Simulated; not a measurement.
# C2H4SSi: one molecule under many settings

How do the results and run time of C2H4SSi respond when the settings are drawn wide?

Program: an electronic-structure code, Gaussian basis. Level of theory: the settings change from run to run. These are calculated values, not measurements.

## Step 1: The molecule

The geometry comes from an earlier relaxation with PBE0-D4 in a triple-zeta def2 set; it is a stationary point, not always the lowest conformer.

SMILES `SC1=C[SiH2]1`, 8 atoms, charge 0, spin multiplicity 1.

Atoms are counted from 1 here; the program's logs count them from 0.

Bond lengths: S1–C2 1.718 Å, S1–H5 1.342 Å, C2–C3 1.338 Å, C2–Si4 1.814 Å, C3–Si4 1.798 Å, C3–H6 1.082 Å, Si4–H7 1.483 Å, Si4–H8 1.483 Å. Angles: C2–S1–H5 97.3°, S1–C2–C3 135.7°, S1–C2–Si4 156.7°, C3–C2–Si4 67.6°, C2–C3–Si4 68.9°, C2–C3–H6 136.2°, Si4–C3–H6 154.9°, C2–Si4–C3 43.5°, C2–Si4–H7 120.9°, C2–Si4–H8 120.9°, C3–Si4–H7 122.3°, C3–Si4–H8 122.3°, H7–Si4–H8 111.2°.

Geometry (Å):

```xyz
8

S    -0.5939    2.1888    0.1946
C    -0.0704    0.5526    0.1944
C     0.5931   -0.2396    1.0441
Si    0.1526   -1.1260   -0.4565
H    -1.1749    2.1813   -1.0149
H     1.0335   -0.1351    2.0263
H     1.1353   -1.4006   -1.5329
H    -0.9831   -2.0784   -0.5108
```

## Step 2: CAM-B3LYP/def2-TZVP

This run has charge +1, multiplicity 2, atoms shaken by 0.08 Å, D3(BJ) with three-body dispersion, relativity set to scalar.

in.yaml reads:

```yaml
crystal:
  periodic: [false, false, false]
  atoms:
    - {symbol: S, position_ang: [-0.569992, 2.386033, 0.165319]}
    - {symbol: C, position_ang: [0.101290, 0.471846, 0.048290]}
    - {symbol: C, position_ang: [0.441079, -0.326832, 1.125247]}
    - {symbol: Si, position_ang: [0.266636, -1.163275, -0.455859]}
    - {symbol: H, position_ang: [-1.144825, 2.224148, -1.044907]}
    - {symbol: H, position_ang: [1.158818, -0.206082, 2.045212]}
    - {symbol: H, position_ang: [0.988200, -1.349637, -1.386779]}
    - {symbol: H, position_ang: [-1.049030, -2.029811, -0.509953]}
basis:
  gaussian: {orbitals: def2-TZVP}
total_charge: 1
magnetization: {spin_polarized: true, initial_magnetization: 1}
hamiltonian: {xc: {name: CAM-B3LYP}, dispersion: d3bjatm, pseudopotentials: {relativity: scalar}}
```

Command:

```sh
$ dft run in.yaml --threads 2 --pin off --events-out ev --progress --plain --max-ram 4352MiB
```

What it wrote:

```text
Functional definition: CAM-B3LYP
  name "CAM-B3LYP"
  cite "Yanai, Tew & Handy, Chem. Phys. Lett. 393, 51 (2004) doi:10.1016/j.cplett.2004.06.011"
  cite "Iikura, Tsuneda, Yanai & Hirao, J. Chem. Phys. 115, 3540 (2001) doi:10.1063/1.1383587"
  cite "Becke, Phys. Rev. A 38, 3098 (1988) doi:10.1103/PhysRevA.38.3098"
  cite "Lee, Yang & Parr, Phys. Rev. B 37, 785 (1988) doi:10.1103/PhysRevB.37.785"
  cite "Vosko, Wilk & Nusair, Can. J. Phys. 58, 1200 (1980) doi:10.1139/p80-159"
  parameter alpha = 0.19
  parameter beta = 0.46
  parameter omega = 0.33/bohr
  parameter ac = 0.81
  # Exact exchange under (alpha + beta erf(omega r))/r, Becke's under what is left of 1/r.
  exchange = (1 - alpha - beta)*b88_x + beta*b88_x_sr(omega) + alpha*exact_x + beta*exact_x_lr(omega)
  correlation = (1 - ac)*vwn5_c + ac*lyp_c
1068 factors; their error is unknown
270 factors; integrals over basis functions are off by at most 2.0e-5 eV
mean field evaluation 1: about -20868.3207 eV, gradient 4.9e1 eV
mean field evaluation 2: about -20848.8601 eV, gradient 7.2e1 eV
mean field evaluation 4: about -20880.5558 eV, gradient 4.6e0 eV
mean field evaluation 8: about -20880.6743 eV, gradient 3.0e-1 eV
mean field evaluation 16: about -20880.7171 eV, gradient 1.2e-2 eV
mean field evaluation 32: about -20880.7171 eV, gradient 8.2e-5 eV
mean field -20880.71707904 eV, -767.3521991963 hartree, gradient 1.4e-5 eV, S^2 0.772907; 4 other end points of the search recorded, 0 dependent functions left out
reference -20880.71721220 eV, -767.3522040899 hartree; 23, 22 occupied and 137, 138 virtual orbitals, 1068 factors
Total energy: -20880.87906444 eV, -767.3581520499 hartree
Relativity: scalar
```

Run time: 23 s. Hardware: 2 threads of Intel Xeon at 2.50GHz, shared host; peak memory 0.52 GiB.

⟨S²⟩ 0.773.

## Step 3: wPBEh/cc-pVTZ-DK

This run has multiplicity 3, atoms shaken by 0.08 Å.

in.yaml reads:

```yaml
crystal:
  periodic: [false, false, false]
  atoms:
    - {symbol: S, position_ang: [-0.561033, 2.201586, 0.256728]}
    - {symbol: C, position_ang: [-0.052963, 0.374931, 0.140319]}
    - {symbol: C, position_ang: [0.619284, -0.292535, 1.093032]}
    - {symbol: Si, position_ang: [0.099000, -1.114057, -0.419179]}
    - {symbol: H, position_ang: [-1.213519, 2.288299, -0.900044]}
    - {symbol: H, position_ang: [1.031013, -0.242818, 2.112624]}
    - {symbol: H, position_ang: [1.139954, -1.302348, -1.569994]}
    - {symbol: H, position_ang: [-0.975266, -2.176890, -0.604473]}
basis:
  gaussian: {orbitals: cc-pVTZ-DK}
magnetization: {spin_polarized: true, initial_magnetization: 2}
hamiltonian: {xc: {name: wPBEh}}
```

Same command.

What it wrote:

```text
Functional definition: wPBEh
  name "wPBEh"
  cite "Heyd, Scuseria & Ernzerhof, J. Chem. Phys. 118, 8207 (2003) doi:10.1063/1.1564060"
  cite "Krukau, Vydrov, Izmaylov & Scuseria, J. Chem. Phys. 125, 224106 (2006) doi:10.1063/1.2404663"
  cite "Heyd & Scuseria, J. Chem. Phys. 120, 7274 (2004) doi:10.1063/1.1668634"
  cite "Ernzerhof & Perdew, J. Chem. Phys. 109, 3313 (1998) doi:10.1063/1.476928"
  cite "Perdew, Burke & Ernzerhof, Phys. Rev. Lett. 77, 3865 (1996) doi:10.1103/PhysRevLett.77.3865"
  parent pbe
  parameter a = 0.25
  parameter omega = 0.11/bohr
  exchange = wpbe_x - a*pbe_x_sr(omega) + a*exact_x_sr(omega)
  correlation = pbe_c
1159 factors; their error is unknown
94 factors; integrals over basis functions are off by at most 7.9e-7 eV
mean field evaluation 1: about -20869.1137 eV, gradient 5.4e1 eV
mean field evaluation 2: about -20755.6430 eV, gradient 1.3e2 eV
mean field evaluation 4: about -20882.3288 eV, gradient 1.8e1 eV
mean field evaluation 8: about -20884.7734 eV, gradient 5.0e-1 eV
mean field evaluation 16: about -20884.8107 eV, gradient 2.6e-3 eV
mean field evaluation 32: about -20884.2799 eV, gradient 4.7e0 eV
mean field -20884.81074242 eV, -767.5026385508 hartree, gradient 1.7e-5 eV, S^2 2.012402; 2 other end points of the search recorded, 0 dependent functions left out
reference -20884.81078106 eV, -767.5026399708 hartree; 24, 22 occupied and 160, 162 virtual orbitals, 1159 factors
Total energy: -20884.81078106 eV, -767.5026399708 hartree
Relativity: scalar
```

Run time: 18 s. Hardware: 2 threads of Intel Xeon at 2.50GHz, shared host; peak memory 0.55 GiB.

⟨S²⟩ 2.012.

## Step 4: RPBE/def2-SVPD

Options: density fitting with cc-pVTZ-jkfit, D4 dispersion.

in.yaml reads:

```yaml
crystal:
  periodic: [false, false, false]
  atoms:
    - {symbol: S, position_ang: [-0.593928, 2.188850, 0.194592]}
    - {symbol: C, position_ang: [-0.070389, 0.552608, 0.194424]}
    - {symbol: C, position_ang: [0.593060, -0.239631, 1.044100]}
    - {symbol: Si, position_ang: [0.152587, -1.126022, -0.456542]}
    - {symbol: H, position_ang: [-1.174903, 2.181279, -1.014924]}
    - {symbol: H, position_ang: [1.033523, -0.135076, 2.026336]}
    - {symbol: H, position_ang: [1.135259, -1.400644, -1.532947]}
    - {symbol: H, position_ang: [-0.983108, -2.078366, -0.510839]}
basis:
  gaussian: {orbitals: def2-SVPD, fitting: {mean_field: cc-pVTZ-jkfit}}
hamiltonian: {xc: {name: RPBE}, dispersion: d4}
output: {forces: true}
```

Same command.

What it wrote:

```text
Functional definition: RPBE
  name "RPBE"
  cite "Hammer, Hansen & Nørskov, Phys. Rev. B 59, 7413 (1999) doi:10.1103/PhysRevB.59.7413"
  cite "Perdew, Burke & Ernzerhof, Phys. Rev. Lett. 77, 3865 (1996) doi:10.1103/PhysRevLett.77.3865"
  parameter kappa = 0.804
  parameter beta = 0.06672455060314922
  exchange = rpbe_x(kappa = kappa, mu = beta*pi^2/3)
  correlation = pbe_c(beta = beta)
520 factors; integrals over basis functions are off by at most 2.7e-1 eV
mean field evaluation 1: about -20831.3472 eV, gradient 6.2e1 eV
mean field evaluation 2: about -20744.7025 eV, gradient 1.5e2 eV
mean field evaluation 4: about -20841.0514 eV, gradient 1.3e1 eV
mean field evaluation 8: about -20841.5658 eV, gradient 1.3e-1 eV
mean field evaluation 16: about -20841.5652 eV, gradient 3.5e-5 eV
mean field -20841.56520283 eV, -765.9133942836 hartree, gradient 3.5e-5 eV, S^2 0.000000; 0 other end points of the search recorded, 0 dependent functions left out
the calculation of the forces begins
reference -20841.56525553 eV, -765.9133962205 hartree; 23, 23 occupied and 100, 100 virtual orbitals, 520 factors
Total energy: -20842.24385329 eV, -765.9383342281 hartree
Atom 0 at    -0.593928     2.188850     0.194592 Å, force     0.021543     0.591549     0.436890 eV/Å
Atom 1 at    -0.070389     0.552608     0.194424 Å, force    -0.383828     0.569455    -0.417830 eV/Å
Atom 2 at     0.593060    -0.239631     1.044100 Å, force     0.458307    -0.306202     0.746754 eV/Å
Atom 3 at     0.152587    -1.126022    -0.456542 Å, force    -0.067278    -0.653190    -0.572569 eV/Å
Atom 4 at    -1.174903     2.181279    -1.014924 Å, force    -0.246531     0.029327    -0.491549 eV/Å
Atom 5 at     1.033523    -0.135076     2.026336 Å, force     0.249580     0.009875     0.523906 eV/Å
Atom 6 at     1.135259    -1.400644    -1.532947 Å, force     0.225498    -0.043141    -0.229286 eV/Å
Atom 7 at    -0.983108    -2.078366    -0.510839 Å, force    -0.257293    -0.197673     0.003685 eV/Å
Dipole moment:    -0.032978    -0.051748    -0.102693 e Å
```

Run time: 2.9 s. Hardware: 2 threads of Intel Xeon at 2.50GHz, shared host.

Largest force 0.928 eV/Å, dipole 0.57 D.

## Step 5: r2SCAN/6-31G

This run has a grid of angular degree 47, high accuracy.

in.yaml: that of step 4 with these lines changed.

```diff
@@ -12,4 +12,4 @@
 basis:
-  gaussian: {orbitals: def2-SVPD, fitting: {mean_field: cc-pVTZ-jkfit}}
-hamiltonian: {xc: {name: RPBE}, dispersion: d4}
-output: {forces: true}
+  gaussian: {orbitals: 6-31G, final_grid: {core_spheres: 20, valence_spheres: 16, degree: 47}}
+hamiltonian: {xc: {name: r2SCAN}}
+accuracy: high
```

Launched as before.

What it wrote:

```text
Functional definition: r2SCAN
  name "r2SCAN"
  cite "Furness, Kaplan, Ning, Perdew & Sun, J. Phys. Chem. Lett. 11, 8208 (2020) doi:10.1021/acs.jpclett.0c02405"
  cite "Furness, Kaplan, Ning, Perdew & Sun, J. Phys. Chem. Lett. 11, 9248 (2020) doi:10.1021/acs.jpclett.0c03077"
  parent r2scan
  parameter k0 = 0.174
  parameter k1 = 0.065
  parameter a1 = 4.9479
  exchange = r2scan_x(k0 = k0, k1 = k1, a1 = a1)
  correlation = r2scan_c
1304 factors; integrals over basis functions are off by at most 3.5e-9 eV
mean field evaluation 1: about -20837.5557 eV, gradient 4.7e1 eV
mean field evaluation 2: about -20824.3887 eV, gradient 7.6e1 eV
mean field evaluation 4: about -20843.4819 eV, gradient 5.6e0 eV
mean field evaluation 8: about -20843.5546 eV, gradient 1.0e-1 eV
mean field evaluation 16: about -20843.5546 eV, gradient 1.9e-6 eV
mean field -20843.55461222 eV, -765.9865037302 hartree, gradient 6.5e-8 eV, S^2 0.000000; 0 other end points of the search recorded, 0 dependent functions left out
reference -20843.55461296 eV, -765.9865037575 hartree; 23, 23 occupied and 29, 29 virtual orbitals, 1304 factors
Total energy: -20843.55461296 eV, -765.9865037575 hartree
```

Wall time 4.4 s (2 threads of Intel Xeon at 2.50GHz, shared host).

## Step 6: wB97M-V/STO-3G

Set apart from the defaults: high accuracy.

in.yaml: that of step 5 with these lines changed.

```diff
@@ -12,4 +12,5 @@
 basis:
-  gaussian: {orbitals: 6-31G, final_grid: {core_spheres: 20, valence_spheres: 16, degree: 47}}
-hamiltonian: {xc: {name: r2SCAN}}
+  gaussian: {orbitals: STO-3G}
+hamiltonian: {xc: {name: wB97M-V}}
 accuracy: high
+output: {forces: true}
```

Same command.

What it wrote:

```text
Functional definition: wB97M-V
  name "wB97M-V"
  cite "Mardirossian & Head-Gordon, J. Chem. Phys. 144, 214110 (2016) doi:10.1063/1.4952647"
  cite "Becke, J. Chem. Phys. 107, 8554 (1997) doi:10.1063/1.475007"
  cite "Vydrov & Van Voorhis, J. Chem. Phys. 133, 244103 (2010) doi:10.1063/1.3521275"
  # Of w^i u^j: cxij and so on, Table III.
  parameter omega = 0.3/bohr
  parameter cx = 0.15
  parameter cx01 = 1.007
  parameter cx10 = 0.259
  parameter css00 = 0.443
  parameter css04 = -1.437
  parameter css10 = -4.535
  parameter css20 = -3.390
  parameter css43 = 4.278
  parameter cos00 = 1.000
  parameter cos10 = 1.358
  parameter cos20 = 2.924
  parameter cos21 = -8.812
  parameter cos60 = -1.390
  parameter cos61 = 9.142
  parameter b = 6.0
  parameter c = 0.01
  gx(w, u) = 1 - cx + cx01*u + cx10*w
  gss(w, u) = css00 + css04*u^4 + css10*w + css20*w^2 + css43*w^4*u^3
  gos(w, u) = cos00 + cos10*w + (cos20 + cos21*u)*w^2 + (cos60 + cos61*u)*w^6
  exchange = spin_sum(e_x_unif_sr(omega)*gx(b97_w, b97_u_x)) + cx*exact_x_sr(omega) + exact_x_lr(omega)
  correlation = spin_sum(e_c_pw_mod_same_spin*gss(b97_w, b97_u_same))
      + integral(e_c_pw_mod_opposite_spin*gos(b97_w_opposite, b97_u_opposite)) + vv10(b, c)
645 factors; integrals over basis functions are off by at most 4.5e-9 eV
216 factors; integrals over basis functions are off by at most 7.0e-10 eV
mean field evaluation 1: about -20613.0995 eV, gradient 1.6e1 eV
mean field evaluation 2: about -20613.7322 eV, gradient 1.1e1 eV
mean field evaluation 4: about -20614.0826 eV, gradient 8.2e-1 eV
mean field evaluation 8: about -20613.9976 eV, gradient 1.1e-2 eV
mean field evaluation 16: about -20613.9976 eV, gradient 2.5e-7 eV
mean field -20613.99761431 eV, -757.5504396563 hartree, gradient 4.8e-8 eV, S^2 0.000000; 0 other end points of the search recorded, 0 dependent functions left out
the calculation of the forces begins
reference -20613.99761735 eV, -757.5504397681 hartree; 23, 23 occupied and 9, 9 virtual orbitals, 645 factors
Total energy: -20613.99761735 eV, -757.5504397681 hartree
Atom 0 at    -0.593928     2.188850     0.194592 Å, force    -0.116969     1.065592     0.464222 eV/Å
Atom 1 at    -0.070389     0.552608     0.194424 Å, force     0.306156    -1.214862    -0.171057 eV/Å
Atom 2 at     0.593060    -0.239631     1.044100 Å, force    -0.250274    -0.130620    -0.605348 eV/Å
Atom 3 at     0.152587    -1.126022    -0.456542 Å, force    -0.067546    -0.408856    -0.411054 eV/Å
Atom 4 at    -1.174903     2.181279    -1.014924 Å, force    -0.161851    -0.149731    -0.434800 eV/Å
Atom 5 at     1.033523    -0.135076     2.026336 Å, force     0.168913    -0.094764     0.287332 eV/Å
Atom 6 at     1.135259    -1.400644    -1.532947 Å, force    -0.667835     0.233565     0.786886 eV/Å
Atom 7 at    -0.983108    -2.078366    -0.510839 Å, force     0.789406     0.699676     0.083818 eV/Å
Dipole moment:    -0.083249    -0.077293    -0.223824 e Å
```

It took 30 s on 2 threads of Intel Xeon at 2.50GHz, shared host; peak memory 0.4 GiB.

Largest force 1.264 eV/Å, dipole 1.21 D.

[end of part 1 of 2]
